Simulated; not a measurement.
**SrTiO3: stress in a strained cell**

SrTiO3 is deformed so: zz strain of +2 %. What stress and forces result, by LAPW, PAW and all-electron datasets made for the crystal?

Computed with an electronic-structure code (DFT PBE, scalar-relativistic, unless a step's input says otherwise).

### 1 The starting structure

The structure is cubic, space group Pm-3m (No. 221). The conventional cell has a = 3.905 Å, b = 3.905 Å, c = 3.905 Å, α = 90.00°, β = 90.00°, γ = 90.00°. Around Sr (site symmetry m-3m) lie 12 O at 2.76 Å. Ti (site symmetry m-3m) has 6 O at 1.95 Å as nearest neighbours. O (site symmetry 4/mmm) has 2 Ti at 1.95 Å and 4 Sr at 2.76 Å as nearest neighbours.

As a file:

```
Sr Ti O
1.0
     3.90500    0.00000    0.00000
     0.00000    3.90500    0.00000
     0.00000    0.00000    3.90500
Sr Ti O
1 1 3
Direct
  0.00000 0.00000 0.00000
  0.50000 0.50000 0.50000
  0.00000 0.50000 0.50000
  0.50000 0.00000 0.50000
  0.50000 0.50000 0.00000
```

Atoms are numbered in the order of the input: Sr1, Ti2, O3, O4, O5.

### 2 The deformed structure

Space group Pm-3m before, P4/mmm after.

### 3 LAPW, all electrons

input.yaml

```yaml
crystal:
  lattice:
    - [3.905, 0.0, 0.0]
    - [0.0, 3.905, 0.0]
    - [0.0, 0.0, 3.9831]
  atoms:
    - { symbol: Sr, position: [0.0, 0.0, 0.0] }
    - { symbol: Ti, position: [0.5, 0.5, 0.5] }
    - { symbol: O, position: [0.0, 0.5, 0.5] }
    - { symbol: O, position: [0.5, 0.0, 0.5] }
    - { symbol: O, position: [0.5, 0.5, 0.0] }
kpoints:
  mp_grid: { grid: [7, 7, 7] }
  band_path:
    path:
      - [0.0, 0.0, 0.0]
      - [0.0, 0.5, 0.0]
      - [0.5, 0.5, 0.0]
      - [0.0, 0.0, 0.0]
      - [0.0, 0.0, 0.5]
      - [0.0, 0.5, 0.5]
      - [0.5, 0.5, 0.5]
      - [0.0, 0.0, 0.5]
      - [0.0, 0.5, 0.0]
    npoints: 5
scf:
  occupations: { method: fermi_dirac, width: 0.05 }
hamiltonian:
  xc: pbe
  pseudopotentials: { kind: all_electron, lapw: { basis_error: 0.001 } }
output:
  forces: true
  stress: true
  eigenvalues: true
```

Launch:

```
$ dft run input.yaml --threads 2 --pin off --max-ram 6144MiB --backend cpu --events-out ev --progress --plain --runs-dir out
```

The log of the run, cut to the lines that bear on the results:

```text
LAPW: plane waves up to 10.329 Å⁻¹, error target 1.0e-3 eV per atom; small_component_spin mean_spin; O in spheres of 0.910 Å, 8 of its electrons in bands, Dirac shells []; Ti in spheres of 1.042 Å, 20 of its electrons in bands, Dirac shells []; Sr in spheres of 1.042 Å, 28 of its [...]
Pseudopotentials: kind: all_electron
Pseudopotential: Sr, LAPW, valence charge 28, Koelling and Harmon's equation, gaussian nucleus
Pseudopotential: Ti, LAPW, valence charge 20, Koelling and Harmon's equation, gaussian nucleus
Pseudopotential: O, LAPW, valence charge 8, Koelling and Harmon's equation, gaussian nucleus
Functional definition: PBE
[...]
Crystal: 5 atoms, lattice volume = 60.738 Å³
Basis set: ecut = 406.4791709207219 eV, 1157 PW (Γ), exchange–correlation at level 2
Bands: 44, of which v1, the nominal top of the filled ones, is band 36 counted from 1 (35 counted from 0)
Symmetry: 16 space group operations
Space group: P4/mmm (ITA 123), of the structure as read, at distance tolerance 3.9e-5 Å
k-points: 40 of 343
[...]
SCF iter   1: F=—  HF=-115912.077848 eV  |F-HF|=—  |Δ(HF+E_count)|=         —  Δρ=1.39e-1  dr2=1.32e1  ethr=1.84e-2  ⟨swp⟩=2.0  Hψ=10994  notcnv=0
[...]
the basis was enlarged: its passes take 169.5 KiB over the memory plan, 2 of 2 planned eigensolver slots
[...]
SCF iter  12: F=-115905.854195 eV  HF=-115905.854195 eV  |F-HF|=6.82e-8  |Δ(HF+E_count)|=   3.11e-7  Δρ=8.75e-6  dr2=8.70e-8  ethr=8.40e-10  ⟨swp⟩=3.0  Hψ=5352  notcnv=0
[...]
NSCF: frozen V_eff on 41 k-points
SCF converged after 12 iterations
Free energy (F): -115905.854195 eV
[...]
E sigma→0 (E₀):  -115905.854195 eV
Fermi energy:    11.603154 eV
[...]
--- Forces (eV/Å), atoms counted from 1 ---
  atom   1  Sr     0.00000000     0.00000000     0.00000000
  atom   2  Ti    -0.00000000    -0.00000000    -0.00000000
  atom   3  O      0.00000000     0.00000000     0.00000000
  atom   4  O     -0.00000000    -0.00000000    -0.00000000
  atom   5  O     -0.00000000    -0.00000000    -0.00000000
[...]
--- Stress (GPa, compression-positive) ---
        2.230615       0.000000       0.000000
        0.000000       2.230615       0.000000
        0.000000       0.000000      -1.975687
  P = ⅓ Tr σ = 0.8285 GPa (8.285 kbar)
--- Band table (eV; the first three rows and the last of 40) ---
[...]
```

It took 66 s on 2 threads of Arm Neoverse N1, shared host; peak memory 0.61 GiB.

This run gives: pressure 0.83 GPa; gap 1.80 eV, indirect from A to Γ.

### 4 PAW with frozen cores

input.yaml

```yaml
crystal:
  lattice:
    - [3.905, 0.0, 0.0]
    - [0.0, 3.905, 0.0]
    - [0.0, 0.0, 3.9831]
  atoms:
    - { symbol: Sr, position: [0.0, 0.0, 0.0] }
    - { symbol: Ti, position: [0.5, 0.5, 0.5] }
    - { symbol: O, position: [0.0, 0.5, 0.5] }
    - { symbol: O, position: [0.5, 0.0, 0.5] }
    - { symbol: O, position: [0.5, 0.5, 0.0] }
kpoints:
  mp_grid: { grid: [7, 7, 7] }
scf:
  occupations: { method: fermi_dirac, width: 0.05 }
hamiltonian:
  xc: pbe
  pseudopotentials: { kind: paw }
output:
  forces: true
  stress: true
  eigenvalues: true
  efg: { contact_densities: true }
```

Launch:

```
$ dft run input.yaml --threads 2 --pin off --max-ram 6144MiB --backend cpu --events-out ev --progress --plain --runs-dir out
```

The log of the run:

```text
Sr: output.efg is read without spin–orbit coupling, which moves field gradients at and beside such atoms by some per cent and up to a factor of two; PAW files take it under magnetization.noncollinear and magnetization.spin_orbit
Engine: dft
Pseudopotentials: kind: paw
Pseudopotential: Sr, paw, valence charge 10, recommended cutoff 420 eV (normal)
Pseudopotential: Ti, paw, valence charge 12, recommended cutoff 420 eV (normal)
Pseudopotential: O, paw, valence charge 6, recommended cutoff 420 eV (normal)
Functional definition: PBE
  parameter kappa = 0.804
  parameter beta = 0.06672455060314922
  exchange = pbe_x(kappa = kappa, mu = beta*pi^2/3)
  correlation = pbe_c(beta = beta)
Crystal: 5 atoms, lattice volume = 60.738 Å³
Basis set: ecut = 420 eV, 1197 PW (Γ), exchange–correlation on 54×54×54 points (8 copies of the dense FFT grid, shifted against one another)
Bands: 25, of which v1, the nominal top of the filled ones, is band 20 counted from 1 (19 counted from 0)
Symmetry: 16 space group operations
Space group: P4/mmm (ITA 123), of the structure as read, at distance tolerance 3.9e-5 Å
k-points: 40 of 343
Non-local potential: Sr, projectors of the file, l = 0: 3, l = 1: 2, l = 2: 2
Non-local potential: Ti, projectors of the file, l = 0: 3, l = 1: 2, l = 2: 3, l = 3: 1
Non-local potential: O, projectors of the file, l = 0: 2, l = 1: 2, l = 2: 1
PAW form: soft (Blöchl's): semilocal exchange-correlation on the pseudo side does not see the compensation charge
PAW one-centre angular grid: Sr, 110 points (default); XC on 64 Gauss nodes
PAW one-centre angular grid: Ti, 590 points (default); XC on 64 Gauss nodes
PAW one-centre angular grid: O, 110 points (default); XC on 64 Gauss nodes
Initial density: superposition of atomic densities (neutral atoms: chi_scale 0, normalization atom), corrected by the library's trained network
Initial wavefunctions: pseudopotential atomic-orbital guess
Functional: x = pbe(κ = 0.804, μ = 0.2195149727645171), c = pbe(β = 0.06672455060314922)
SCF iter   1: F=—  HF=-7754.474195 eV  |F-HF|=—  |Δ(HF+E_count)|=         —  Δρ=1.94e-3  dr2=1.37e-3  ethr=1.77e-3  ⟨swp⟩=7.0  Hψ=5154  notcnv=0
preconditioner: auto → Resta (q_TF=auto, 2.545 Å⁻¹)  ε∞=5.6  [insulator: Δε(μ)=1.881 eV  Ē_g=12.112 eV  σ=0.050 eV  W_gap=1.00  n_scr=18 (ndim 8)  ℏωp=26.1 eV  f_vac=0.000  D(μ)=0.00/eV (n_scr^D=0)  ε∞_Penn≈5.6]
SCF iter   2: F=—  HF=-7754.476655 eV  |F-HF|=—  |Δ(HF+E_count)|=   2.46e-3  Δρ=9.05e-4  dr2=2.14e-4  ethr=3.42e-6  ⟨swp⟩=3.3  Hψ=2153  notcnv=0
SCF iter   3: F=—  HF=-7754.476783 eV  |F-HF|=—  |Δ(HF+E_count)|=   1.28e-4  Δρ=1.94e-4  dr2=1.66e-5  ethr=5.36e-7  ⟨swp⟩=2.4  Hψ=1462  notcnv=0
SCF iter   4: F=—  HF=-7754.476146 eV  |F-HF|=—  |Δ(HF+E_count)|=   6.37e-4  Δρ=6.04e-5  dr2=2.81e-6  ethr=4.15e-8  ⟨swp⟩=2.0  Hψ=1749  notcnv=0
SCF iter   5: F=—  HF=-7754.476146 eV  |F-HF|=—  |Δ(HF+E_count)|=   2.12e-7  Δρ=2.17e-5  dr2=4.56e-7  ethr=7.02e-9  ⟨swp⟩=1.7  Hψ=1026  notcnv=0
SCF iter   6: F=-7754.476146 eV  HF=-7754.476146 eV  |F-HF|=2.41e-8  |Δ(HF+E_count)|=   6.64e-8  Δρ=5.53e-6  dr2=3.57e-8  ethr=2.50e-10  ⟨swp⟩=8.3  Hψ=4707  notcnv=0
SCF 1 converged in 6 iterations: F = -7754.476146 eV  dr2 = 3.57e-8
SCF converged after 6 iterations
Free energy (F): -7754.476146 eV
Harris-Foulkes:  -7754.476146 eV  (|F-HF|=2.41e-8)
Internal energy: -7754.476146 eV  (E = F + TS)
E sigma→0 (E₀):  -7754.476146 eV
Fermi energy:    10.642777 eV
--- Per-component energies (eV) ---
  E_band       = -215.904804
  E_kinetic    = 1046.287421
  E_local      = -2409.765814  (includes V_loc(G=0)·N_el)
  E_nonlocal   = 347.878475
  E_hartree    = 842.689632
  E_xc         = -496.085963
  E_vxc        = -571.722620  (∫ρ·V_xc dr)
  E_paw        = -4213.457377  (= ΣΔE_a)
  E_vpaw       = -313.965902  (= ΣTr[D̂ρ^β])
  E_aug_tail   = 0.007488  (compensation charges beyond the density's cutoff)
  E_ewald      = -2872.030008
  E_smearing   = -0.000000  (= −TS)
  E_closure    = -0.000000  (closes the sum)
  Σ components = -7754.476146   (vs F -7754.476146, Δ=0.00e0)
--- Forces (eV/Å), atoms counted from 1 ---
  atom   1  Sr     0.00000000    -0.00000000     0.00000000
  atom   2  Ti     0.00000000    -0.00000000    -0.00000000
  atom   3  O      0.00000000    -0.00000000     0.00000000
  atom   4  O      0.00000000    -0.00000000    -0.00000000
  atom   5  O      0.00000000    -0.00000000    -0.00000000
  max |Σ_I F_I| component: 1.05e-28 eV/Å
--- Stress (GPa, compression-positive) ---
        2.245983       0.000000       0.000000
        0.000000       2.245983       0.000000
        0.000000       0.000000      -1.972651
  P = ⅓ Tr σ = 0.8398 GPa (8.398 kbar)
--- PAW observables at the nuclei: V_zz in 10²¹ V/m², potentials from the cell's mean, atoms counted from 1 ---
  atom   1  Sr V_zz =    +0.289158   η = 0.0000   by run symmetry: allowed
            electrostatic potential = -5512.124438 V   contact ρ = 401061.901826 e/Å³
  atom   2  Ti V_zz =    +1.936903   η = 0.0000   by run symmetry: allowed
            electrostatic potential = -2528.763173 V   contact ρ = 56792.157338 e/Å³
  atom   3  O  V_zz =    +1.217667   η = 0.5564   by run symmetry: allowed
            electrostatic potential = -626.368008 V   contact ρ = 2157.198645 e/Å³
  atom   4  O  V_zz =    +1.217667   η = 0.5564   by run symmetry: allowed
            electrostatic potential = -626.368008 V   contact ρ = 2157.198645 e/Å³
  atom   5  O  V_zz =    +2.028944   η = 0.0000   by run symmetry: allowed
            electrostatic potential = -626.386121 V   contact ρ = 2157.106144 e/Å³
--- Band table (eV; the first three rows and the last of 40) ---
  k-point 0: bands = ["-46.7561", "-23.0571", "-23.0099", "-23.0099", "-22.9949", "-7.6354", "-6.7068", "-6.6137", "-5.0633", "-5.0372", "-5.0372", "6.8585", "6.9531", "6.9531", "8.5335", "8.6032", "8.6032", "9.3523", "9.3671", "9.3671", "11.5577", "11.5577", "11.5895", "13.8418", "14.0054"]
  k-point 1: bands = ["-46.7560", "-23.0812", "-23.0095", "-23.0095", "-22.9775", "-7.6595", "-6.7007", "-6.6083", "-5.0300", "-5.0300", "-4.9379", "6.6373", "6.9428", "6.9428", "8.3748", "8.3748", "8.3782", "8.7762", "9.2546", "9.2546", "11.6152", "11.9573", "11.9573", "14.0092", "14.4159"]
  k-point 2: bands = ["-46.7556", "-23.1196", "-23.0085", "-23.0085", "-22.9538", "-7.7561", "-6.6870", "-6.5032", "-5.0137", "-5.0137", "-4.6980", "6.1210", "6.9266", "6.9266", "7.8510", "7.9231", "7.9231", "8.0658", "9.1076", "9.1076", "11.6744", "12.7022", "12.7022", "14.0144", "15.3433"]
  k-point 39: bands = ["-46.7529", "-23.0718", "-23.0709", "-23.0414", "-23.0024", "-6.5229", "-6.3945", "-6.3645", "-5.2491", "-5.2261", "-5.1266", "5.2541", "5.6252", "5.8135", "5.9474", "6.0982", "6.1511", "9.5502", "9.5828", "9.6586", "13.9458", "13.9581", "14.0469", "16.7905", "16.8002"]
```

It took 4.8 s on 2 threads of Arm Neoverse N1, shared host; peak memory 0.41 GiB.

Read from it: pressure 0.84 GPa; gap on the k mesh 1.90 eV (an odd mesh misses the zone boundary); Vzz Sr1 0.29 (η = 0.00), Ti2 1.94 (η = 0.00), O3 1.22 (η = 0.56), O5 2.03 (η = 0.00) (10²¹ V/m²).

### 5 All-electron PAW on datasets made for the crystal

Changes to input.yaml since step 4:

```diff
@@ -17,3 +17,3 @@
   xc: pbe
-  pseudopotentials: { kind: paw }
+  pseudopotentials: { kind: all_electron, datasets: crystal }
 output:
```

Launch:

```
$ dft run input.yaml --threads 2 --pin off --max-ram 6144MiB --backend cpu --events-out ev --progress --plain --runs-dir out
```

The log of the run:

```text
hamiltonian.pseudopotentials.datasets: crystal makes datasets for this crystal and solves the spheres of its atoms anew in each pass: cutoff 520.0 eV, the density's 2080.0 eV; for an error of 0.50 meV an atom under PBE, 2.5 meV for the cell; an energy difference from a run of another recipe may be off by several times the error for the cell, under r2SCAN by more, where some 0.1 meV an atom stays at smaller errors; O in spheres of 0.900 Å, 6 of its electrons in bands; Ti in spheres of 1.048 Å, 12 of its electrons in bands; Sr in spheres of 1.376 Å, 10 of its electrons in bands
Sr: output.efg is read without spin–orbit coupling, which moves field gradients at and beside such atoms by some per cent and up to a factor of two; PAW files take it under magnetization.noncollinear and magnetization.spin_orbit
Engine: dft
Pseudopotentials: kind: all_electron
Pseudopotential: Sr, paw, valence charge 10, recommended cutoff 520 eV (normal), Koelling and Harmon's equation, gaussian nucleus
Pseudopotential: Ti, paw, valence charge 12, recommended cutoff 520 eV (normal), Koelling and Harmon's equation, gaussian nucleus
Pseudopotential: O, paw, valence charge 6, recommended cutoff 520 eV (normal), Koelling and Harmon's equation, gaussian nucleus
Functional definition: PBE
  parameter kappa = 0.804
  parameter beta = 0.06672455060314922
  exchange = pbe_x(kappa = kappa, mu = beta*pi^2/3)
  correlation = pbe_c(beta = beta)
Crystal: 5 atoms, lattice volume = 60.738 Å³
Basis set: ecut = 520 eV, 1639 PW (Γ), exchange–correlation on 60×60×60 points (8 copies of the dense FFT grid, shifted against one another)
Bands: 25, of which v1, the nominal top of the filled ones, is band 20 counted from 1 (19 counted from 0)
Symmetry: 16 space group operations
Space group: P4/mmm (ITA 123), of the structure as read, at distance tolerance 3.9e-5 Å
k-points: 40 of 343
Non-local potential: Sr, projectors of the file, l = 0: 2, l = 1: 2, l = 2: 2
Non-local potential: Ti, projectors of the file, l = 0: 2, l = 1: 2, l = 2: 2
Non-local potential: O, projectors of the file, l = 0: 1, l = 1: 2
PAW form: soft (Blöchl's): semilocal exchange-correlation on the pseudo side does not see the compensation charge
PAW one-centre angular grid: Sr, 110 points (default); XC on its mesh's 1893 points in the sphere
PAW one-centre angular grid: Ti, 590 points (default); XC on its mesh's 1861 points in the sphere
PAW one-centre angular grid: O, 110 points (default); XC on its mesh's 1909 points in the sphere
Initial density: superposition of atomic densities (neutral atoms: chi_scale 0, normalization atom)
Initial wavefunctions: pseudopotential atomic-orbital guess
Functional: x = pbe(κ = 0.804, μ = 0.2195149727645171), c = pbe(β = 0.06672455060314922)
iter 1 solved again at ethr=6.43e-2 eV; its pass at ethr=1.00e-1 eV (dr2=2.57e1 eV) is discarded
SCF iter   1: F=—  HF=-115912.001274 eV  |F-HF|=—  |Δ(HF+E_count)|=         —  Δρ=2.02e-1  dr2=2.55e1  ethr=6.43e-2  ⟨swp⟩=2.0  Hψ=4884  notcnv=0
preconditioner: auto → Resta (q_TF=auto, 2.545 Å⁻¹)  ε∞=3.3  [insulator: Δε(μ)=6.031 eV  Ē_g=19.329 eV  σ=0.050 eV  W_gap=1.00  n_scr=18 (ndim 8)  ℏωp=29.4 eV  f_vac=0.000  D(μ)=0.00/eV (n_scr^D=0)  ε∞_Penn≈3.3]
SCF iter   2: F=—  HF=-115906.538603 eV  |F-HF|=—  |Δ(HF+E_count)|=    5.46e0  Δρ=9.97e-2  dr2=4.16e0  ethr=6.37e-2  ⟨swp⟩=4.7  Hψ=2772  notcnv=0  defer=2
SCF iter   3: F=—  HF=-115905.953710 eV  |F-HF|=—  |Δ(HF+E_count)|=   5.85e-1  Δρ=3.18e-2  dr2=6.35e-1  ethr=1.04e-2  ⟨swp⟩=3.2  Hψ=2333  notcnv=0  defer=6
SCF iter   4: F=—  HF=-115905.934804 eV  |F-HF|=—  |Δ(HF+E_count)|=   1.89e-2  Δρ=2.74e-2  dr2=5.05e-1  ethr=1.59e-3  ⟨swp⟩=4.2  Hψ=2615  notcnv=0  defer=1
SCF iter   5: F=—  HF=-115905.871286 eV  |F-HF|=—  |Δ(HF+E_count)|=   6.35e-2  Δρ=1.29e-2  dr2=1.21e-1  ethr=1.26e-3  ⟨swp⟩=2.1  Hψ=2380  notcnv=0  defer=6
iter 6 solved again at ethr=1.42e-5 eV; its pass at ethr=3.03e-4 eV (dr2=5.69e-3 eV) is discarded
SCF iter   6: F=—  HF=-115905.856607 eV  |F-HF|=—  |Δ(HF+E_count)|=   1.47e-2  Δρ=2.91e-3  dr2=5.62e-3  ethr=1.42e-5  ⟨swp⟩=2.2  Hψ=6552  notcnv=0  defer=8
SCF iter   7: F=—  HF=-115905.856409 eV  |F-HF|=—  |Δ(HF+E_count)|=   1.97e-4  Δρ=2.20e-3  dr2=3.32e-3  ethr=1.40e-5  ⟨swp⟩=2.9  Hψ=1875  notcnv=0  defer=8
SCF iter   8: F=—  HF=-115905.855918 eV  |F-HF|=—  |Δ(HF+E_count)|=   4.91e-4  Δρ=1.04e-3  dr2=7.86e-4  ethr=8.31e-6  ⟨swp⟩=2.4  Hψ=1943  notcnv=0  defer=5
SCF iter   9: F=—  HF=-115905.855790 eV  |F-HF|=—  |Δ(HF+E_count)|=   1.27e-4  Δρ=1.33e-4  dr2=1.43e-5  ethr=1.96e-6  ⟨swp⟩=2.5  Hψ=2213  notcnv=0  defer=5
SCF iter  10: F=—  HF=-115905.856012 eV  |F-HF|=—  |Δ(HF+E_count)|=   2.21e-4  Δρ=3.43e-5  dr2=8.45e-7  ethr=3.58e-8  ⟨swp⟩=3.4  Hψ=2268  notcnv=0  defer=1
SCF iter  11: F=-115905.856012 eV  HF=-115905.856012 eV  |F-HF|=3.43e-8  |Δ(HF+E_count)|=   8.04e-8  Δρ=9.40e-6  dr2=6.53e-8  ethr=2.11e-9  ⟨swp⟩=3.0  Hψ=1910  notcnv=0  defer=1
SCF 1 converged in 11 iterations: F = -115905.856008 eV  dr2 = 6.53e-8
  Residual-converged pass: ⟨swp⟩=4.2  Hψ=3007  notcnv=0  max |occ|·‖R‖ = 6.5e-6 eV (tolerance 6.7e-6 eV)  dr2=6.18e-8  dr2_onsite=1.66e-8  max |Δocc| = 2.7e-13
SCF converged after 11 iterations
Free energy (F): -115905.856008 eV
Harris-Foulkes:  -115905.856008 eV  (|F-HF|=3.43e-8)
Internal energy: -115905.856008 eV  (E = F + TS)
E sigma→0 (E₀):  -115905.856008 eV
Past the cutoff: the bands carry plane waves up to 1.75 times it, of which those up to 1.5 times it add -0.000557 eV an atom, each by itself; the spheres take 0.000067 eV an atom off the energy for waves past 1.75 times it
By the cutoff:   a pressure is off by up to 0.005 GPa (1.2 times the spheres' own share and the shells' term, over an atom's volume, and 0.004 GPa: a bound that held against runs at twice the plane waves)
Past the cutoffs: a stress includes 0.0026 GPa for waves and charges beyond them, in addition to the slope of what the spheres take
In the spheres:  the bands' charges fall short by 5.6e-7 e at most (sound up to 1e-3)
Fermi energy:    11.602935 eV
--- Per-component energies (eV) ---
  The terms above E_closure are by the made datasets' own strengths, without shells solved beside the bands.
--- Forces (eV/Å), atoms counted from 1 ---
  atom   1  Sr    -0.00000000     0.00000000     0.00000000
  atom   2  Ti     0.00000000    -0.00000000    -0.00000000
  atom   3  O      0.00000000    -0.00000000     0.00000000
  atom   4  O      0.00000000    -0.00000000    -0.00000000
  atom   5  O     -0.00000000    -0.00000000    -0.00000000
  max |Σ_I F_I| component: 7.93e-29 eV/Å
--- Stress (GPa, compression-positive) ---
        2.229472       0.000000       0.000000
        0.000000       2.229472       0.000000
        0.000000       0.000000      -1.977323
  P = ⅓ Tr σ = 0.8272 GPa (8.272 kbar)
--- PAW observables at the nuclei: V_zz in 10²¹ V/m², potentials from the cell's mean, atoms counted from 1 ---
  atom   1  Sr V_zz =    +0.285792   η = 0.0000   by run symmetry: allowed
            electrostatic potential = -5512.099591 V   contact ρ = 401131.972137 e/Å³
  atom   2  Ti V_zz =    +1.890382   η = 0.0000   by run symmetry: allowed
            electrostatic potential = -2528.499050 V   contact ρ = 56839.614693 e/Å³
  atom   3  O  V_zz =    +1.136895   η = 0.5933   by run symmetry: allowed
            electrostatic potential = -626.396353 V   contact ρ = 2157.727005 e/Å³
  atom   4  O  V_zz =    +1.136895   η = 0.5933   by run symmetry: allowed
            electrostatic potential = -626.396353 V   contact ρ = 2157.727005 e/Å³
  atom   5  O  V_zz =    +1.946464   η = 0.0000   by run symmetry: allowed
            electrostatic potential = -626.421685 V   contact ρ = 2157.635355 e/Å³
--- Band table (eV; the first three rows and the last of 40) ---
  k-point 0: bands = ["-45.7986", "-22.0955", "-22.0539", "-22.0539", "-22.0396", "-6.6713", "-5.7453", "-5.6520", "-4.1013", "-4.0752", "-4.0752", "7.8190", "7.9139", "7.9139", "9.4958", "9.5656", "9.5656", "10.3129", "10.3276", "10.3276", "12.5146", "12.5146"]
  k-point 1: bands = ["-45.7984", "-22.1213", "-22.0535", "-22.0535", "-22.0205", "-6.6957", "-5.7392", "-5.6465", "-4.0681", "-4.0681", "-3.9760", "7.5978", "7.9036", "7.9036", "9.3368", "9.3368", "9.3404", "9.7375", "10.2155", "10.2155", "12.5724", "12.9152"]
  k-point 2: bands = ["-45.7979", "-22.1611", "-22.0526", "-22.0526", "-21.9960", "-6.7928", "-5.7255", "-5.5413", "-4.0518", "-4.0518", "-3.7359", "7.0819", "7.8872", "7.8872", "8.8127", "8.8845", "8.8845", "9.0269", "10.0686", "10.0686", "12.6318", "13.6614"]
  k-point 39: bands = ["-45.7948", "-22.1171", "-22.1163", "-22.0871", "-22.0410", "-5.5613", "-5.4331", "-5.4028", "-4.2872", "-4.2643", "-4.1648", "6.2143", "6.5877", "6.7761", "6.9091", "7.0599", "7.1128", "10.5133", "10.5458", "10.6218", "14.9080", "14.9205"]
```

It took 24 s on 2 threads of Arm Neoverse N1, shared host; peak memory 0.82 GiB.

Result: pressure 0.83 GPa; gap on the k mesh 1.89 eV (an odd mesh misses the zone boundary); Vzz Sr1 0.29 (η = 0.00), Ti2 1.89 (η = 0.00), O3 1.14 (η = 0.59), O5 1.95 (η = 0.00) (10²¹ V/m²).

### 6 Side by side

Stress (GPa, compression positive):

| method | xx | yy | zz | yz | xz | xy |
| --- | --- | --- | --- | --- | --- | --- |
| LAPW | 2.23 | 2.23 | -1.98 | 0.00 | 0.00 | 0.00 |
| PAW | 2.25 | 2.25 | -1.97 | 0.00 | 0.00 | 0.00 |
| crystal datasets | 2.23 | 2.23 | -1.98 | 0.00 | 0.00 | 0.00 |

| method | pressure (GPa) | gap on the k mesh (eV) | Vzz Sr1 (10²¹ V/m²) | Vzz Ti2 (10²¹ V/m²) | Vzz O3 (10²¹ V/m²) | SCF cycles, all passes |
| --- | --- | --- | --- | --- | --- | --- |
| LAPW | 0.83 | 1.89 | – | – | – | 12 |
| PAW | 0.84 | 1.90 | 0.29 | 1.94 | 1.22 | 6 |
| crystal datasets | 0.83 | 1.89 | 0.29 | 1.89 | 1.14 | 11 |

### 7 Outcome

| quantity | value |
| --- | --- |
| pressure | LAPW 0.83, PAW 0.84, crystal datasets 0.83 GPa |
| largest shear or deviatoric stress (LAPW) | 2.80 GPa |

The largest part of the stress beyond the pressure is 2.80 GPa in size, in the zz component; the atoms are carried along and not relaxed. No run of the undeformed cell stands beside it, so the pressure holds what the given cell had before the change. PAW: stress within 0.02 GPa of LAPW. Crystal datasets: stress within 0.01 GPa of LAPW.
